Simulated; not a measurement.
**Na: response to strain**

Aim: deform Na (zz strain of -1 %) and compute stress, forces and field gradients with LAPW, PAW and all-electron datasets made for the crystal.

Method: DFT PBEsol, scalar-relativistic.

### 1 The structure to begin with

It takes space group Im-3m (No. 229, cubic). The conventional cell has a = 4.235 Å, b = 4.235 Å, c = 4.235 Å, α = 90.00°, β = 90.00°, γ = 90.00°. Na (site symmetry m-3m) is surrounded by 8 Na at 3.67 Å.

Coordinates:

```cif
data_structure
_symmetry_space_group_name_H-M 'P 1'
_symmetry_Int_Tables_number 1
_cell_length_a 3.6676
_cell_length_b 3.6676
_cell_length_c 3.6676
_cell_angle_alpha 109.471
_cell_angle_beta 109.471
_cell_angle_gamma 109.471
_cell_volume 37.98
loop_
_atom_site_label
_atom_site_type_symbol
_atom_site_fract_x
_atom_site_fract_y
_atom_site_fract_z
_atom_site_occupancy
Na1 Na 0.00000 0.00000 0.00000 1
```

### 2 After the deformation

Space group Im-3m before, I4/mmm after.

### 3 LAPW, all electrons

File input.yaml:

```yaml
crystal:
  lattice:
    - [-2.1175, 2.1175, 2.096325]
    - [2.1175, -2.1175, 2.096325]
    - [2.1175, 2.1175, -2.096325]
  atoms:
    - { symbol: Na, position: [0.0, 0.0, 0.0] }
kpoints:
  mp_grid: { grid: [11, 11, 11] }
  band_path:
    path:
      - [0.0, 0.0, 0.0]
      - [0.0, 0.0, 0.5]
      - [-0.5, 0.5, 0.5]
      - [0.0, 0.0, 0.0]
      - [0.495025, 0.495025, -0.495025]
      - [-0.495025, 0.504975, 0.495025]
      - [-0.5, 0.5, 0.5]
      - [0.0, 0.0, 0.5]
      - [0.25, 0.25, 0.25]
    npoints: 5
scf:
  occupations: { method: fermi_dirac, width: 0.03 }
hamiltonian:
  xc: pbesol
  pseudopotentials: { kind: all_electron, lapw: { basis_error: 0.0005 } }
output:
  forces: true
  stress: true
  eigenvalues: true
```

Command:

```console
$ dft run input.yaml --threads 1 --pin off --max-ram 3072MiB --backend cpu --events-out ev --progress --plain --runs-dir out
```

The program printed, shortened:

```text
LAPW: plane waves up to 4.790 Å⁻¹, error target 5.0e-4 eV per atom; small_component_spin mean_spin; Na in spheres of 1.828 Å, 9 of its electrons in bands, Dirac shells []
[...]
Pseudopotentials: kind: all_electron
Pseudopotential: Na, LAPW, valence charge 9, Koelling and Harmon's equation, gaussian nucleus
Functional definition: PBEsol
[...]
Crystal: 1 atoms, lattice volume = 37.598 Å³
Basis set: ecut = 87.42573806626413 eV, 79 PW (Γ), exchange–correlation at level 2
Bands: 9, of which v1, the nominal top of the filled ones, is band 5 counted from 1 (4 counted from 0)
Symmetry: 16 space group operations
Space group: I4/mmm (ITA 139), of the structure as read, at distance tolerance 3.4e-5 Å
k-points: 126 of 1331
[...]
SCF iter   1: F=—  HF=-4409.537974 eV  |F-HF|=—  |Δ(HF+E_count)|=         —  Δρ=1.90e-3  dr2=1.74e-3  ethr=1.93e-5  ⟨swp⟩=4.1  Hψ=9338  notcnv=0
[...]
SCF iter   5: F=-4409.536354 eV  HF=-4409.536354 eV  |F-HF|=9.35e-10  |Δ(HF+E_count)|=   1.32e-7  Δρ=5.15e-7  dr2=1.31e-10  ethr=3.95e-10  ⟨swp⟩=2.1  Hψ=3258  notcnv=0
[...]
NSCF: frozen V_eff on 41 k-points
SCF converged after 5 iterations
Free energy (F): -4409.536354 eV
[...]
E sigma→0 (E₀):  -4409.535789 eV
Entropy (-TS):   -0.001130 eV (-1.130 meV/atom)
Fermi energy:    1.524178 eV
[...]
--- Forces (eV/Å), atoms counted from 1 ---
  atom   1  Na    -0.00000000     0.00000000     0.00000000
[...]
--- Stress (GPa, compression-positive) ---
       -0.274571      -0.000000      -0.000000
       -0.000000      -0.274571       0.000000
       -0.000000       0.000000      -0.261150
  P = ⅓ Tr σ = -0.2701 GPa (-2.701 kbar)
--- Band table (eV; the first three rows and the last of 126) ---
  k-point 0: bands = ["-51.2497", "-23.3195", "-23.3195", "-23.3195", "-1.7311", "13.0345", "13.1862", "13.1862", "14.0623"]
[...]
```

Run time: 3.3 s. Hardware: 1 thread of Intel Xeon Platinum 8375C at 2.90GHz (Ice Lake), shared host; peak memory 0.25 GiB.

Read from it: pressure -0.27 GPa; no gap.

### 4 PAW with frozen cores

File input.yaml:

```yaml
crystal:
  lattice:
    - [-2.1175, 2.1175, 2.096325]
    - [2.1175, -2.1175, 2.096325]
    - [2.1175, 2.1175, -2.096325]
  atoms:
    - { symbol: Na, position: [0.0, 0.0, 0.0] }
kpoints:
  mp_grid: { grid: [11, 11, 11] }
scf:
  occupations: { method: fermi_dirac, width: 0.03 }
hamiltonian:
  xc: pbesol
  pseudopotentials: { kind: paw }
output:
  forces: true
  stress: true
  eigenvalues: true
  efg: { contact_densities: true }
  write_density: true
  write_potential: true
  elf: true
  volumetric_format: npy
```

Command:

```console
$ dft run input.yaml --threads 1 --pin off --max-ram 3072MiB --backend cpu --events-out ev --progress --plain --runs-dir out
```

The program printed, shortened:

```text
[...]
Pseudopotentials: kind: paw
Pseudopotential: Na, paw, valence charge 9, recommended cutoff 420 eV (normal)
[... 1 set-up line as earlier in the session ...]
[...]
Crystal: 1 atoms, lattice volume = 37.598 Å³
Basis set: ecut = 420 eV, 703 PW (Γ), exchange–correlation on 50×50×50 points (8 copies of the dense FFT grid, shifted against one another)
Bands: 9, of which v1, the nominal top of the filled ones, is band 5 counted from 1 (4 counted from 0)
[... 2 set-up lines as earlier in the session ...]
k-points: 126 of 1331
[...]
SCF iter   1: F=—  HF=-1475.871948 eV  |F-HF|=—  |Δ(HF+E_count)|=         —  Δρ=1.62e-3  dr2=4.37e-4  ethr=1.77e-3  ⟨swp⟩=5.8  Hψ=7576  notcnv=0
[...]
SCF iter   6: F=-1475.871436 eV  HF=-1475.871436 eV  |F-HF|=1.02e-11  |Δ(HF+E_count)|=   6.36e-9  Δρ=2.36e-7  dr2=5.99e-12  ethr=7.16e-11  ⟨swp⟩=5.3  Hψ=5432  notcnv=0
[...]
SCF converged after 6 iterations
Free energy (F): -1475.871436 eV
[...]
E sigma→0 (E₀):  -1475.870871 eV
Entropy (-TS):   -0.001130 eV (-1.130 meV/atom)
Fermi energy:    1.669371 eV
[...]
--- Forces (eV/Å), atoms counted from 1 ---
  atom   1  Na    -0.00000000    -0.00000000    -0.00000000
[...]
--- Stress (GPa, compression-positive) ---
       -0.277930      -0.000000      -0.000000
       -0.000000      -0.277930       0.000000
       -0.000000       0.000000      -0.264476
  P = ⅓ Tr σ = -0.2734 GPa (-2.734 kbar)
--- PAW observables at the nuclei: V_zz in 10²¹ V/m², potentials from the cell's mean, atoms counted from 1 ---
  atom   1  Na V_zz =    +0.002009   η = 0.0000   by run symmetry: allowed
            electrostatic potential = -971.157778 V   contact ρ = 5878.352015 e/Å³
--- Band table (eV; the first three rows and the last of 126) ---
  k-point 0: bands = ["-51.0776", "-23.1450", "-23.1449", "-23.1449", "-1.5854", "13.1792", "13.3309", "13.3309", "14.2075"]
[...]
```

Run time: 2.5 s. Hardware: 1 thread of Intel Xeon Platinum 8375C at 2.90GHz (Ice Lake), shared host; peak memory 0.37 GiB.

This run gives: pressure -0.27 GPa; no gap.

The fields are shown in the conventional cell of this run's space group, carried over from its grid by interpolation.

Density in a lattice plane of the grid's cell (edges 4.24 and 4.19 Å, at 0.000 of the third edge), which holds Na.

Values in e/Å³, 12 rows by 12 columns:
```
10.91  4.97  0.52  0.07  0.03  0.03  0.03  0.03  0.03  0.07  0.52  4.97
 1.23  0.54  0.12  0.04  0.03  0.03  0.03  0.03  0.03  0.04  0.12  0.54
 0.09  0.07  0.04  0.03  0.03  0.03  0.03  0.03  0.03  0.03  0.04  0.07
 0.03  0.03  0.03  0.03  0.03  0.03  0.03  0.03  0.03  0.03  0.03  0.03
 0.03  0.03  0.03  0.03  0.03  0.03  0.03  0.03  0.03  0.03  0.03  0.03
 0.03  0.03  0.03  0.03  0.03  0.03  0.03  0.03  0.03  0.03  0.03  0.03
 0.03  0.03  0.03  0.03  0.03  0.03  0.03  0.03  0.03  0.03  0.03  0.03
 0.03  0.03  0.03  0.03  0.03  0.03  0.03  0.03  0.03  0.03  0.03  0.03
 0.09  0.07  0.04  0.03  0.03  0.03  0.03  0.03  0.03  0.03  0.04  0.07
 1.23  0.54  0.12  0.04  0.03  0.03  0.03  0.03  0.03  0.04  0.12  0.54
10.91  4.97  0.52  0.07  0.03  0.03  0.03  0.03  0.03  0.07  0.52  4.97
20.72 10.76  1.16  0.09  0.03  0.03  0.03  0.03  0.03  0.09  1.16 10.76
```
Columns run along the first of these edges and rows up along the second, over one cell in 12 and 12 even steps from the bottom left corner. Atoms in the plane (fractional): Na at (0.00, 0.00).

ELF in the same plane.

Ten even steps from '0' (0.03) to '9' (0.61):
```
468972001368886310027986
899841001478887410014899
997510002578887520001579
442100024788888742000124
000000246888888864200000
000012467888888876421000
112345788888888888754321
555677888888888888877655
778888888888888888888887
888888988888888888988888
778888888888888888888887
555677888888888888877655
112345788888888888754321
000012467888888876421000
000000246888888864200000
442100024788888742000124
997510002578887520001579
899841001478887410014899
468972001368886310027986
248983001368886310038984
```
Columns run along the first of these edges and rows up along the second, over one cell in 24 and 20 even steps from the bottom left corner. Atoms in the plane (fractional): Na at (0.00, 0.00).

Both are smooth fields of the valence electrons: close to the nuclei they are not physical.

Outside the cores ELF peaks at 0.55 between the atoms, 2.3 Å from Na.

### 5 All-electron PAW on datasets made for the crystal

input.yaml: that of step 4 with these lines changed.

```diff
@@ -13,3 +13,3 @@
   xc: pbesol
-  pseudopotentials: { kind: paw }
+  pseudopotentials: { kind: all_electron, datasets: crystal }
 output:
@@ -19,5 +19 @@
   efg: { contact_densities: true }
-  write_density: true
-  write_potential: true
-  elf: true
-  volumetric_format: npy
```

Command:

```console
$ dft run input.yaml --threads 1 --pin off --max-ram 3072MiB --backend cpu --events-out ev --progress --plain --runs-dir out
```

The program printed, shortened:

```text
[...]
[... 1 set-up line as earlier in the session ...]
Pseudopotential: Na, paw, valence charge 9, recommended cutoff 160 eV (normal), Koelling and Harmon's equation, gaussian nucleus
[... 1 set-up line as earlier in the session ...]
[...]
Crystal: 1 atoms, lattice volume = 37.598 Å³
Basis set: ecut = 160 eV, 177 PW (Γ), exchange–correlation on 32×32×32 points (8 copies of the dense FFT grid, shifted against one another)
Bands: 9, of which v1, the nominal top of the filled ones, is band 5 counted from 1 (4 counted from 0)
[... 2 set-up lines as earlier in the session ...]
k-points: 126 of 1331
[...]
SCF iter   1: F=—  HF=-4409.539157 eV  |F-HF|=—  |Δ(HF+E_count)|=         —  Δρ=3.89e-3  dr2=1.15e-2  ethr=1.28e-4  ⟨swp⟩=3.6  Hψ=7565  notcnv=0
[...]
In the spheres:  the bands' charges fall short by 1.4e-6 e at most (sound up to 1e-3)
Fermi energy:    1.524235 eV
[...]
  The terms above E_closure are by the made datasets' own strengths, without shells solved beside the bands.
--- Forces (eV/Å), atoms counted from 1 ---
  atom   1  Na    -0.00000000     0.00000000     0.00000000
[...]
--- Stress (GPa, compression-positive) ---
       -0.275406      -0.000000      -0.000000
       -0.000000      -0.275406       0.000000
       -0.000000       0.000000      -0.261919
  P = ⅓ Tr σ = -0.2709 GPa (-2.709 kbar)
--- PAW observables at the nuclei: V_zz in 10²¹ V/m², potentials from the cell's mean, atoms counted from 1 ---
  atom   1  Na V_zz =    -0.000181   η = 0.0000   by run symmetry: allowed
            electrostatic potential = -970.161885 V   contact ρ = 5881.170421 e/Å³
--- Band table (eV; the first three rows and the last of 126) ---
  k-point 0: bands = ["-51.2499", "-23.3198", "-23.3197", "-23.3197", "-1.7311", "13.0345", "13.1862"]
[...]
```

It took 4.3 s on 1 thread of Intel Xeon Platinum 8375C at 2.90GHz (Ice Lake), shared host; peak memory 0.32 GiB.

This run gives: pressure -0.27 GPa; no gap.

### 6 Stress and forces compared

Stress (GPa, compression positive):

```tsv
method	xx	yy	zz	yz	xz	xy
LAPW	-0.27	-0.27	-0.26	0.00	0.00	0.00
PAW	-0.28	-0.28	-0.26	0.00	0.00	0.00
crystal datasets	-0.28	-0.28	-0.26	0.00	0.00	0.00
```

| method | pressure (GPa) | SCF cycles, all passes |
| --- | --- | --- |
| LAPW | -0.27 | 5 |
| PAW | -0.27 | 6 |
| crystal datasets | -0.27 | 8 |

### 7 What came out

| quantity | value |
| --- | --- |
| pressure | LAPW -0.27, PAW -0.27, crystal datasets -0.27 GPa |
| largest shear or deviatoric stress (LAPW) | 0.01 GPa |

What this shows: The largest part of the stress beyond the pressure is 0.01 GPa in size, in the zz component. No run of the undeformed cell stands beside it, so the pressure holds what the given cell had before the change. PAW: stress within 0.01 GPa of LAPW. Crystal datasets: stress within 0.01 GPa of LAPW.
